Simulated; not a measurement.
**MoCO (singlet): trial inputs and their diagnosis at a displaced geometry (v2)**

3 inputs are run for MoCO (singlet) as typed; the log has to tell whether the result can be used and what must change.

The runs use an electronic-structure code, Gaussian basis; the settings change from run to run.

16 further runs of the same task are left out: 11 that didn't finish, 5 set aside as unsound or not needed. Runs told in other sessions of the task aren't counted.

**1. What is computed**

The geometry is a PBE0/def2-TZVP stationary point (not a proven minimum) with its atoms shifted at random (size 0.100 Å). No spin-orbit coupling is included. Elements past krypton take def2 core potentials.

3 atoms, charge 0, spin multiplicity 1.

Atoms are counted from 1 here; the program's logs count them from 0.

Bond lengths: Mo1–C2 1.864 Å, C2–O3 1.171 Å. Angles: Mo1–C2–O3 171.0°.

**2. Attempt 1**

File in.yaml:

```yaml
crystal:
  periodic: [false, false, false]
  atoms:
    - {symbol: Mo, position_ang: [0.084376, 0.005225, -1.627302]}
    - {symbol: C, position_ang: [-0.080498, 0.013599, 0.229591]}
    - {symbol: O, position_ang: [-0.003878, -0.018825, 1.397711]}
basis:
  gaussian: {orbitals: def2-SVP}
magnetization: {spin_polarized: false}
hamiltonian: {xc: {name: PBE}, pseudopotentials: {relativity: scalar}}
correlation: {method: ccsd_t, electrons: all, diis_vectors: 1}
accuracy: high
output: {forces: true}
```

Command:

```bash
> dft run in.yaml --threads 1 --pin off --events-out ev --progress --plain --max-ram 2393MiB
```

Output:

```text
Functional definition: PBE
  name "PBE"
  cite "Perdew, Burke & Ernzerhof, Phys. Rev. Lett. 77, 3865 (1996) doi:10.1103/PhysRevLett.77.3865"
  parent pbe
  parameter kappa = 0.804
  parameter beta = 0.06672455060314922
  exchange = pbe_x(kappa = kappa, mu = beta*pi^2/3)
  correlation = pbe_c(beta = beta)
1179 factors; integrals over basis functions are off by at most 3.2e-9 eV
mean field evaluation 1: about -4924.2521 eV, gradient 5.5e1 eV
mean field evaluation 2: about -4924.2479 eV, gradient 5.5e1 eV
mean field evaluation 4: about -4919.6641 eV, gradient 6.2e1 eV
mean field evaluation 8: about -4931.6927 eV, gradient 5.9e-1 eV
mean field evaluation 16: about -4931.6928 eV, gradient 1.2e-7 eV
mean field evaluation 32: about -4931.4303 eV, gradient 4.8e0 eV
mean field evaluation 64: about -4930.1098 eV, gradient 1.5e-1 eV
mean field evaluation 96: about -4931.6929 eV, gradient 5.5e-3 eV
mean field evaluation 128: about -4918.0773 eV, gradient 3.8e1 eV
mean field evaluation 160: about -4930.7528 eV, gradient 1.4e1 eV
mean field evaluation 192: about -4928.0235 eV, gradient 6.6e0 eV
mean field -4931.69280509 eV, -181.2363677658 hartree, gradient 1.4e-8 eV, S^2 0.000000; 9 other end points of the search recorded, 0 dependent functions left out; unrestricted orbitals would lower it
mean field evaluation 224: about -4901.0342 eV, gradient 2.1e-1 eV
unrestricted determinant -4901.05107798 eV, -180.1103050639 hartree, S^2 2.2711
reference -4898.68535713 eV, -180.0233664265 hartree; 14, 14 occupied and 45, 45 virtual orbitals, 1179 factors
second order -18.26287059 eV of doubles, -0.87233036 eV of singles
cycle   1  -15.62669820 eV  change     3.5e0 eV  update   2.6e-1
cycle   2  -16.92015805 eV  change    -1.3e0 eV  update   1.7e-1
cycle   3  -17.11063658 eV  change   -1.9e-1 eV  update   2.6e-2
cycle   4  -17.11756767 eV  change   -6.9e-3 eV  update   1.8e-2
cycle   5  -17.13682102 eV  change   -1.9e-2 eV  update   1.4e-2
cycle   6  -17.15316440 eV  change   -1.6e-2 eV  update   1.1e-2
cycle   7  -17.15604016 eV  change   -2.9e-3 eV  update   8.8e-3
cycle   8  -17.16436650 eV  change   -8.3e-3 eV  update   7.0e-3
cycle   9  -17.16472023 eV  change   -3.5e-4 eV  update   5.8e-3
cycle  10  -17.17109875 eV  change   -6.4e-3 eV  update   4.7e-3
cycle  11  -17.17032470 eV  change    7.7e-4 eV  update   3.9e-3
cycle  12  -17.17437759 eV  change   -4.1e-3 eV  update   3.2e-3
cycle  13  -17.17399735 eV  change    3.8e-4 eV  update   2.7e-3
cycle  14  -17.17678441 eV  change   -2.8e-3 eV  update   2.3e-3
cycle  15  -17.17623052 eV  change    5.5e-4 eV  update   1.9e-3
cycle  16  -17.17813422 eV  change   -1.9e-3 eV  update   1.6e-3
cycle  17  -17.17784721 eV  change    2.9e-4 eV  update   1.5e-3
cycle  18  -17.17910071 eV  change   -1.3e-3 eV  update   1.3e-3
cycle  19  -17.17878531 eV  change    3.2e-4 eV  update   1.2e-3
cycle  20  -17.17971356 eV  change   -9.3e-4 eV  update   1.0e-3
cycle  21  -17.17951895 eV  change    1.9e-4 eV  update   9.8e-4
cycle  22  -17.18010774 eV  change   -5.9e-4 eV  update   9.1e-4
cycle  23  -17.17991393 eV  change    1.9e-4 eV  update   8.8e-4
cycle  24  -17.18036624 eV  change   -4.5e-4 eV  update   8.3e-4
cycle  25  -17.18025837 eV  change    1.1e-4 eV  update   8.1e-4
cycle  26  -17.18057433 eV  change   -3.2e-4 eV  update   7.9e-4
cycle  27  -17.18041983 eV  change    1.5e-4 eV  update   7.8e-4
cycle  28  -17.18067135 eV  change   -2.5e-4 eV  update   7.6e-4
cycle  29  -17.18059458 eV  change    7.7e-5 eV  update   7.6e-4
cycle  30  -17.18074072 eV  change   -1.5e-4 eV  update   7.5e-4
cycle  31  -17.18065249 eV  change    8.8e-5 eV  update   7.5e-4
cycle  32  -17.18077206 eV  change   -1.2e-4 eV  update   7.4e-4
cycle  33  -17.18074211 eV  change    3.0e-5 eV  update   7.4e-4
cycle  34  -17.18078360 eV  change   -4.1e-5 eV  update   7.4e-4
cycle  35  -17.18072848 eV  change    5.5e-5 eV  update   7.4e-4
cycle  36  -17.18075769 eV  change   -2.9e-5 eV  update   7.4e-4
cycle  37  -17.18070736 eV  change    5.0e-5 eV  update   7.4e-4
cycle  38  -17.18084923 eV  change   -1.4e-4 eV  update   7.4e-4
cycle  39  -17.18079373 eV  change    5.5e-5 eV  update   7.4e-4
cycle  40  -17.18078746 eV  change    6.3e-6 eV  update   7.4e-4
cycle  41  -17.18072780 eV  change    6.0e-5 eV  update   7.4e-4
cycle  42  -17.18087170 eV  change   -1.4e-4 eV  update   7.3e-4
cycle  43  -17.18075765 eV  change    1.1e-4 eV  update   7.3e-4
cycle  44  -17.18080403 eV  change   -4.6e-5 eV  update   7.3e-4
cycle  45  -17.18082679 eV  change   -2.3e-5 eV  update   7.3e-4
cycle  46  -17.18087879 eV  change   -5.2e-5 eV  update   7.3e-4
cycle  47  -17.18073485 eV  change    1.4e-4 eV  update   7.3e-4
cycle  48  -17.18087388 eV  change   -1.4e-4 eV  update   7.2e-4
cycle  49  -17.18086870 eV  change    5.2e-6 eV  update   7.3e-4
cycle  50  -17.18083106 eV  change    3.8e-5 eV  update   7.3e-4
cycle  51  -17.18080054 eV  change    3.1e-5 eV  update   7.3e-4
cycle  52  -17.18089746 eV  change   -9.7e-5 eV  update   7.3e-4
cycle  53  -17.18085020 eV  change    4.7e-5 eV  update   7.3e-4
cycle  54  -17.18079523 eV  change    5.5e-5 eV  update   7.3e-4
cycle  55  -17.18088266 eV  change   -8.7e-5 eV  update   7.3e-4
cycle  56  -17.18091247 eV  change   -3.0e-5 eV  update   7.3e-4
cycle  57  -17.18079420 eV  change    1.2e-4 eV  update   7.3e-4
cycle  58  -17.18083249 eV  change   -3.8e-5 eV  update   7.3e-4
cycle  59  -17.18092741 eV  change   -9.5e-5 eV  update   7.3e-4
cycle  60  -17.18087717 eV  change    5.0e-5 eV  update   7.4e-4
cycle  61  -17.18077133 eV  change    1.1e-4 eV  update   7.4e-4
cycle  62  -17.18089317 eV  change   -1.2e-4 eV  update   7.4e-4
cycle  63  -17.18093189 eV  change   -3.9e-5 eV  update   7.4e-4
cycle  64  -17.18081396 eV  change    1.2e-4 eV  update   7.5e-4
cycle  65  -17.18079146 eV  change    2.3e-5 eV  update   7.5e-4
cycle  66  -17.18094604 eV  change   -1.5e-4 eV  update   7.5e-4
cycle  67  -17.18089098 eV  change    5.5e-5 eV  update   7.5e-4
cycle  68  -17.18076971 eV  change    1.2e-4 eV  update   7.6e-4
cycle  69  -17.18084058 eV  change   -7.1e-5 eV  update   7.6e-4
cycle  70  -17.18096608 eV  change   -1.3e-4 eV  update   7.6e-4
cycle  71  -17.18081740 eV  change    1.5e-4 eV  update   7.6e-4
cycle  72  -17.18076587 eV  change    5.2e-5 eV  update   7.7e-4
cycle  73  -17.18089918 eV  change   -1.3e-4 eV  update   7.7e-4
cycle  74  -17.18093899 eV  change   -4.0e-5 eV  update   7.8e-4
cycle  75  -17.18074640 eV  change    1.9e-4 eV  update   7.8e-4
cycle  76  -17.18080012 eV  change   -5.4e-5 eV  update   7.8e-4
cycle  77  -17.18093956 eV  change   -1.4e-4 eV  update   7.8e-4
cycle  78  -17.18086622 eV  change    7.3e-5 eV  update   7.9e-4
cycle  79  -17.18070997 eV  change    1.6e-4 eV  update   7.9e-4
cycle  80  -17.18085885 eV  change   -1.5e-4 eV  update   7.9e-4
cycle  81  -17.18093631 eV  change   -7.7e-5 eV  update   8.0e-4
cycle  82  -17.18077470 eV  change    1.6e-4 eV  update   8.0e-4
cycle  83  -17.18071625 eV  change    5.8e-5 eV  update   8.1e-4
cycle  84  -17.18091865 eV  change   -2.0e-4 eV  update   8.1e-4
cycle  85  -17.18087951 eV  change    3.9e-5 eV  update   8.2e-4
cycle  86  -17.18070316 eV  change    1.8e-4 eV  update   8.2e-4
cycle  87  -17.18075815 eV  change   -5.5e-5 eV  update   8.3e-4
cycle  88  -17.18094852 eV  change   -1.9e-4 eV  update   8.3e-4
cycle  89  -17.18078276 eV  change    1.7e-4 eV  update   8.4e-4
cycle  90  -17.18067512 eV  change    1.1e-4 eV  update   8.4e-4
cycle  91  -17.18082055 eV  change   -1.5e-4 eV  update   8.4e-4
cycle  92  -17.18092420 eV  change   -1.0e-4 eV  update   8.5e-4
cycle  93  -17.18068150 eV  change    2.4e-4 eV  update   8.5e-4
cycle  94  -17.18069259 eV  change   -1.1e-5 eV  update   8.6e-4
cycle  95  -17.18087725 eV  change   -1.8e-4 eV  update   8.6e-4
cycle  96  -17.18084078 eV  change    3.6e-5 eV  update   8.7e-4
cycle  97  -17.18061217 eV  change    2.3e-4 eV  update   8.8e-4
cycle  98  -17.18074624 eV  change   -1.3e-4 eV  update   8.8e-4
cycle  99  -17.18089196 eV  change   -1.5e-4 eV  update   8.9e-4
cycle 100  -17.18072213 eV  change    1.7e-4 eV  update   8.9e-4
cycle 101  -17.18059248 eV  change    1.3e-4 eV  update   9.0e-4
cycle 102  -17.18081597 eV  change   -2.2e-4 eV  update   9.0e-4
cycle 103  -17.18084287 eV  change   -2.7e-5 eV  update   9.1e-4
cycle 104  -17.18061312 eV  change    2.3e-4 eV  update   9.1e-4
cycle 105  -17.18061823 eV  change   -5.1e-6 eV  update   9.2e-4
cycle 106  -17.18086809 eV  change   -2.5e-4 eV  update   9.2e-4
cycle 107  -17.18073570 eV  change    1.3e-4 eV  update   9.4e-4
cycle 108  -17.18054843 eV  change    1.9e-4 eV  update   9.4e-4
cycle 109  -17.18067767 eV  change   -1.3e-4 eV  update   9.4e-4
cycle 110  -17.18086596 eV  change   -1.9e-4 eV  update   9.6e-4
cycle 111  -17.18060409 eV  change    2.6e-4 eV  update   9.6e-4
cycle 112  -17.18053715 eV  change    6.7e-5 eV  update   9.7e-4
cycle 113  -17.18074801 eV  change   -2.1e-4 eV  update   9.7e-4
cycle 114  -17.18079246 eV  change   -4.4e-5 eV  update   9.8e-4
cycle 115  -17.18049292 eV  change    3.0e-4 eV  update   9.8e-4
cycle 116  -17.18057366 eV  change   -8.1e-5 eV  update   9.9e-4
cycle 117  -17.18079153 eV  change   -2.2e-4 eV  update   1.0e-3
cycle 118  -17.18066012 eV  change    1.3e-4 eV  update   1.0e-3
cycle 119  -17.18043204 eV  change    2.3e-4 eV  update   1.0e-3
cycle 120  -17.18064401 eV  change   -2.1e-4 eV  update   1.0e-3
cycle 121  -17.18076950 eV  change   -1.3e-4 eV  update   1.0e-3
cycle 122  -17.18051219 eV  change    2.6e-4 eV  update   1.0e-3
cycle 123  -17.18042680 eV  change    8.5e-5 eV  update   1.0e-3
cycle 124  -17.18071868 eV  change   -2.9e-4 eV  update   1.0e-3
cycle 125  -17.18066923 eV  change    4.9e-5 eV  update   1.1e-3
cycle 126  -17.18039752 eV  change    2.7e-4 eV  update   1.1e-3
cycle 127  -17.18046927 eV  change   -7.2e-5 eV  update   1.1e-3
cycle 128  -17.18075248 eV  change   -2.8e-4 eV  update   1.1e-3
cycle 129  -17.18051421 eV  change    2.4e-4 eV  update   1.1e-3
cycle 130  -17.18034230 eV  change    1.7e-4 eV  update   1.1e-3
cycle 131  -17.18054331 eV  change   -2.0e-4 eV  update   1.1e-3
cycle 132  -17.18070716 eV  change   -1.6e-4 eV  update   1.1e-3
cycle 133  -17.18035525 eV  change    3.5e-4 eV  update   1.1e-3
cycle 134  -17.18034711 eV  change    8.1e-6 eV  update   1.1e-3
cycle 135  -17.18061314 eV  change   -2.7e-4 eV  update   1.1e-3
cycle 136  -17.18057866 eV  change    3.4e-5 eV  update   1.2e-3
cycle 137  -17.18023904 eV  change    3.4e-4 eV  update   1.2e-3
cycle 138  -17.18040409 eV  change   -1.7e-4 eV  update   1.2e-3
cycle 139  -17.18063037 eV  change   -2.3e-4 eV  update   1.2e-3
cycle 140  -17.18039979 eV  change    2.3e-4 eV  update   1.2e-3
cycle 141  -17.18018730 eV  change    2.1e-4 eV  update   1.2e-3
cycle 142  -17.18048991 eV  change   -3.0e-4 eV  update   1.2e-3
cycle 143  -17.18055835 eV  change   -6.8e-5 eV  update   1.2e-3
cycle 144  -17.18022859 eV  change    3.3e-4 eV  update   1.2e-3
cycle 145  -17.18019630 eV  change    3.2e-5 eV  update   1.2e-3
cycle 146  -17.18056093 eV  change   -3.6e-4 eV  update   1.2e-3
cycle 147  -17.18039975 eV  change    1.6e-4 eV  update   1.2e-3
cycle 148  -17.18011317 eV  change    2.9e-4 eV  update   1.3e-3
cycle 149  -17.18025537 eV  change   -1.4e-4 eV  update   1.3e-3
cycle 150  -17.18056103 eV  change   -3.1e-4 eV  update   1.3e-3
cycle 151  -17.18019879 eV  change    3.6e-4 eV  update   1.3e-3
cycle 152  -17.18006877 eV  change    1.3e-4 eV  update   1.3e-3
cycle 153  -17.18034050 eV  change   -2.7e-4 eV  update   1.3e-3
cycle 154  -17.18045728 eV  change   -1.2e-4 eV  update   1.3e-3
cycle 155  -17.18001904 eV  change    4.4e-4 eV  update   1.3e-3
cycle 156  -17.18008931 eV  change   -7.0e-5 eV  update   1.3e-3
cycle 157  -17.18040201 eV  change   -3.1e-4 eV  update   1.3e-3
cycle 158  -17.18026143 eV  change    1.4e-4 eV  update   1.4e-3
cycle 159  -17.17990450 eV  change    3.6e-4 eV  update   1.4e-3
cycle 160  -17.18016235 eV  change   -2.6e-4 eV  update   1.4e-3
cycle 161  -17.18037799 eV  change   -2.2e-4 eV  update   1.4e-3
cycle 162  -17.18003239 eV  change    3.5e-4 eV  update   1.4e-3
cycle 163  -17.17986347 eV  change    1.7e-4 eV  update   1.4e-3
cycle 164  -17.18025652 eV  change   -3.9e-4 eV  update   1.4e-3
cycle 165  -17.18023912 eV  change    1.7e-5 eV  update   1.4e-3
cycle 166  -17.17984186 eV  change    4.0e-4 eV  update   1.4e-3
cycle 167  -17.17988671 eV  change   -4.5e-5 eV  update   1.5e-3
cycle 168  -17.18030914 eV  change   -4.2e-4 eV  update   1.5e-3
cycle 169  -17.18001056 eV  change    3.0e-4 eV  update   1.5e-3
cycle 170  -17.17973021 eV  change    2.8e-4 eV  update   1.5e-3
cycle 171  -17.17996116 eV  change   -2.3e-4 eV  update   1.5e-3
cycle 172  -17.18025473 eV  change   -2.9e-4 eV  update   1.5e-3
cycle 173  -17.17976233 eV  change    4.9e-4 eV  update   1.5e-3
cycle 174  -17.17969847 eV  change    6.4e-5 eV  update   1.5e-3
cycle 175  -17.18004998 eV  change   -3.5e-4 eV  update   1.5e-3
cycle 176  -17.18007183 eV  change   -2.2e-5 eV  update   1.6e-3
cycle 177  -17.17956914 eV  change    5.0e-4 eV  update   1.6e-3
cycle 178  -17.17973242 eV  change   -1.6e-4 eV  update   1.6e-3
cycle 179  -17.18008440 eV  change   -3.5e-4 eV  update   1.6e-3
cycle 180  -17.17979929 eV  change    2.9e-4 eV  update   1.6e-3
cycle 181  -17.17945834 eV  change    3.4e-4 eV  update   1.6e-3
cycle 182  -17.17982085 eV  change   -3.6e-4 eV  update   1.6e-3
cycle 183  -17.17999428 eV  change   -1.7e-4 eV  update   1.7e-3
cycle 184  -17.17952361 eV  change    4.7e-4 eV  update   1.7e-3
cycle 185  -17.17942658 eV  change    9.7e-5 eV  update   1.7e-3
cycle 186  -17.17991374 eV  change   -4.9e-4 eV  update   1.7e-3
cycle 187  -17.17976708 eV  change    1.5e-4 eV  update   1.7e-3
cycle 188  -17.17932090 eV  change    4.5e-4 eV  update   1.7e-3
cycle 189  -17.17946293 eV  change   -1.4e-4 eV  update   1.7e-3
cycle 190  -17.17992553 eV  change   -4.6e-4 eV  update   1.7e-3
cycle 191  -17.17945947 eV  change    4.7e-4 eV  update   1.8e-3
cycle 192  -17.17921460 eV  change    2.4e-4 eV  update   1.8e-3
cycle 193  -17.17955041 eV  change   -3.4e-4 eV  update   1.8e-3
cycle 194  -17.17978782 eV  change   -2.4e-4 eV  update   1.8e-3
cycle 195  -17.17916748 eV  change    6.2e-4 eV  update   1.8e-3
cycle 196  -17.17919287 eV  change   -2.5e-5 eV  update   1.8e-3
cycle 197  -17.17963133 eV  change   -4.4e-4 eV  update   1.8e-3
cycle 198  -17.17950135 eV  change    1.3e-4 eV  update   1.9e-3
cycle 199  -17.17896174 eV  change    5.4e-4 eV  update   1.9e-3
cycle 200  -17.17924659 eV  change   -2.8e-4 eV  update   1.9e-3
cycle 201  -17.17960725 eV  change   -3.6e-4 eV  update   1.9e-3
cycle 202  -17.17914621 eV  change    4.6e-4 eV  update   1.9e-3
cycle 203  -17.17885411 eV  change    2.9e-4 eV  update   1.9e-3
cycle 204  -17.17935021 eV  change   -5.0e-4 eV  update   1.9e-3
cycle 205  -17.17941604 eV  change   -6.6e-5 eV  update   2.0e-3
cycle 206  -17.17883102 eV  change    5.9e-4 eV  update   2.0e-3
cycle 207  -17.17882931 eV  change    1.7e-6 eV  update   2.0e-3
cycle 208  -17.17941735 eV  change   -5.9e-4 eV  update   2.0e-3
cycle 209  -17.17908165 eV  change    3.4e-4 eV  update   2.0e-3
cycle 210  -17.17861927 eV  change    4.6e-4 eV  update   2.0e-3
cycle 211  -17.17888246 eV  change   -2.6e-4 eV  update   2.0e-3
cycle 212  -17.17934838 eV  change   -4.7e-4 eV  update   2.1e-3
cycle 213  -17.17869107 eV  change    6.6e-4 eV  update   2.1e-3
cycle 214  -17.17851317 eV  change    1.8e-4 eV  update   2.1e-3
cycle 215  -17.17897835 eV  change   -4.7e-4 eV  update   2.1e-3
cycle 216  -17.17908892 eV  change   -1.1e-4 eV  update   2.2e-3
cycle 217  -17.17836098 eV  change    7.3e-4 eV  update   2.1e-3
cycle 218  -17.17849510 eV  change   -1.3e-4 eV  update   2.2e-3
cycle 219  -17.17902524 eV  change   -5.3e-4 eV  update   2.2e-3
cycle 220  -17.17867512 eV  change    3.5e-4 eV  update   2.2e-3
cycle 221  -17.17814530 eV  change    5.3e-4 eV  update   2.2e-3
cycle 222  -17.17856073 eV  change   -4.2e-4 eV  update   2.2e-3
cycle 223  -17.17890496 eV  change   -3.4e-4 eV  update   2.3e-3
cycle 224  -17.17823048 eV  change    6.7e-4 eV  update   2.3e-3
cycle 225  -17.17803344 eV  change    2.0e-4 eV  update   2.3e-3
cycle 226  -17.17866415 eV  change   -6.3e-4 eV  update   2.3e-3
cycle 227  -17.17857229 eV  change    9.2e-5 eV  update   2.4e-3
cycle 228  -17.17787858 eV  change    6.9e-4 eV  update   2.4e-3
cycle 229  -17.17800972 eV  change   -1.3e-4 eV  update   2.4e-3
cycle 230  -17.17868225 eV  change   -6.7e-4 eV  update   2.4e-3
cycle 231  -17.17809302 eV  change    5.9e-4 eV  update   2.4e-3
cycle 232  -17.17766019 eV  change    4.3e-4 eV  update   2.4e-3
cycle 233  -17.17807067 eV  change   -4.1e-4 eV  update   2.4e-3
cycle 234  -17.17848890 eV  change   -4.2e-4 eV  update   2.5e-3
cycle 235  -17.17761102 eV  change    8.8e-4 eV  update   2.5e-3
cycle 236  -17.17754957 eV  change    6.1e-5 eV  update   2.5e-3
cycle 237  -17.17815623 eV  change   -6.1e-4 eV  update   2.5e-3
cycle 238  -17.17805855 eV  change    9.8e-5 eV  update   2.6e-3
cycle 239  -17.17724465 eV  change    8.1e-4 eV  update   2.6e-3
cycle 240  -17.17754033 eV  change   -3.0e-4 eV  update   2.6e-3
cycle 241  -17.17812185 eV  change   -5.8e-4 eV  update   2.6e-3
cycle 242  -17.17749111 eV  change    6.3e-4 eV  update   2.6e-3
cycle 243  -17.17701694 eV  change    4.7e-4 eV  update   2.7e-3
cycle 244  -17.17762276 eV  change   -6.1e-4 eV  update   2.7e-3
cycle 245  -17.17784176 eV  change   -2.2e-4 eV  update   2.7e-3
cycle 246  -17.17696038 eV  change    8.8e-4 eV  update   2.7e-3
cycle 247  -17.17689089 eV  change    6.9e-5 eV  update   2.8e-3
cycle 248  -17.17770511 eV  change   -8.1e-4 eV  update   2.8e-3
cycle 249  -17.17731448 eV  change    3.9e-4 eV  update   2.8e-3
cycle 250  -17.17658152 eV  change    7.3e-4 eV  update   2.8e-3
cycle 251  -17.17686526 eV  change   -2.8e-4 eV  update   2.8e-3
cycle 252  -17.17760892 eV  change   -7.4e-4 eV  update   2.9e-3
cycle 253  -17.17667482 eV  change    9.3e-4 eV  update   2.9e-3
cycle 254  -17.17634787 eV  change    3.3e-4 eV  update   2.9e-3
cycle 255  -17.17693326 eV  change   -5.9e-4 eV  update   2.9e-3
cycle 256  -17.17721152 eV  change   -2.8e-4 eV  update   3.0e-3
cycle 257  -17.17611113 eV  change    1.1e-3 eV  update   3.0e-3
cycle 258  -17.17621979 eV  change   -1.1e-4 eV  update   3.0e-3
cycle 259  -17.17697519 eV  change   -7.6e-4 eV  update   3.0e-3
cycle 260  -17.17654896 eV  change    4.3e-4 eV  update   3.1e-3
cycle 261  -17.17571577 eV  change    8.3e-4 eV  update   3.1e-3
cycle 262  -17.17621302 eV  change   -5.0e-4 eV  update   3.1e-3
cycle 263  -17.17678747 eV  change   -5.7e-4 eV  update   3.2e-3
cycle 264  -17.17580814 eV  change    9.8e-4 eV  update   3.2e-3
cycle 265  -17.17545723 eV  change    3.5e-4 eV  update   3.2e-3
cycle 266  -17.17630120 eV  change   -8.4e-4 eV  update   3.2e-3
cycle 267  -17.17626415 eV  change    3.7e-5 eV  update   3.3e-3
cycle 268  -17.17519557 eV  change    1.1e-3 eV  update   3.3e-3
cycle 269  -17.17530572 eV  change   -1.1e-4 eV  update   3.3e-3
cycle 270  -17.17630104 eV  change   -1.0e-3 eV  update   3.3e-3
cycle 271  -17.17548118 eV  change    8.2e-4 eV  update   3.4e-3
cycle 272  -17.17478536 eV  change    7.0e-4 eV  update   3.4e-3
cycle 273  -17.17527970 eV  change   -4.9e-4 eV  update   3.4e-3
cycle 274  -17.17598643 eV  change   -7.1e-4 eV  update   3.5e-3
cycle 275  -17.17466650 eV  change    1.3e-3 eV  update   3.5e-3
cycle 276  -17.17450975 eV  change    1.6e-4 eV  update   3.5e-3
cycle 277  -17.17533621 eV  change   -8.3e-4 eV  update   3.5e-3
cycle 278  -17.17528018 eV  change    5.6e-5 eV  update   3.6e-3
cycle 279  -17.17401987 eV  change    1.3e-3 eV  update   3.6e-3
cycle 280  -17.17437393 eV  change   -3.5e-4 eV  update   3.6e-3
cycle 281  -17.17523916 eV  change   -8.7e-4 eV  update   3.7e-3
cycle 282  -17.17432689 eV  change    9.1e-4 eV  update   3.7e-3
cycle 283  -17.17358497 eV  change    7.4e-4 eV  update   3.8e-3
cycle 284  -17.17439113 eV  change   -8.1e-4 eV  update   3.7e-3
cycle 285  -17.17476475 eV  change   -3.7e-4 eV  update   3.8e-3
cycle 286  -17.17341841 eV  change    1.3e-3 eV  update   3.8e-3
cycle 287  -17.17326442 eV  change    1.5e-4 eV  update   3.9e-3
cycle 288  -17.17445601 eV  change   -1.2e-3 eV  update   3.9e-3
cycle 289  -17.17388041 eV  change    5.8e-4 eV  update   4.0e-3
cycle 290  -17.17275305 eV  change    1.1e-3 eV  update   4.0e-3
cycle 291  -17.17306871 eV  change   -3.2e-4 eV  update   4.0e-3
cycle 292  -17.17425739 eV  change   -1.2e-3 eV  update   4.1e-3
cycle 293  -17.17279315 eV  change    1.5e-3 eV  update   4.1e-3
cycle 294  -17.17229190 eV  change    5.0e-4 eV  update   4.1e-3
cycle 295  -17.17304493 eV  change   -7.5e-4 eV  update   4.1e-3
cycle 296  -17.17355980 eV  change   -5.1e-4 eV  update   4.2e-3
cycle 297  -17.17182055 eV  change    1.7e-3 eV  update   4.2e-3
cycle 298  -17.17194314 eV  change   -1.2e-4 eV  update   4.3e-3
cycle 299  -17.17302554 eV  change   -1.1e-3 eV  update   4.3e-3
Error: not converged in 300 cycles: update norm 4.382e-3, energy change 6.173e-4 eV
```

It took 4.1 min on 1 thread of Arm Neoverse N1, shared host; peak memory 0.26 GiB.

**Diagnosis.** The run did not converge. It says: «not converged in 300 cycles: update norm 4.382e-3, energy change 6.173e-4 eV». 

(Continued in part 2 of 2.)
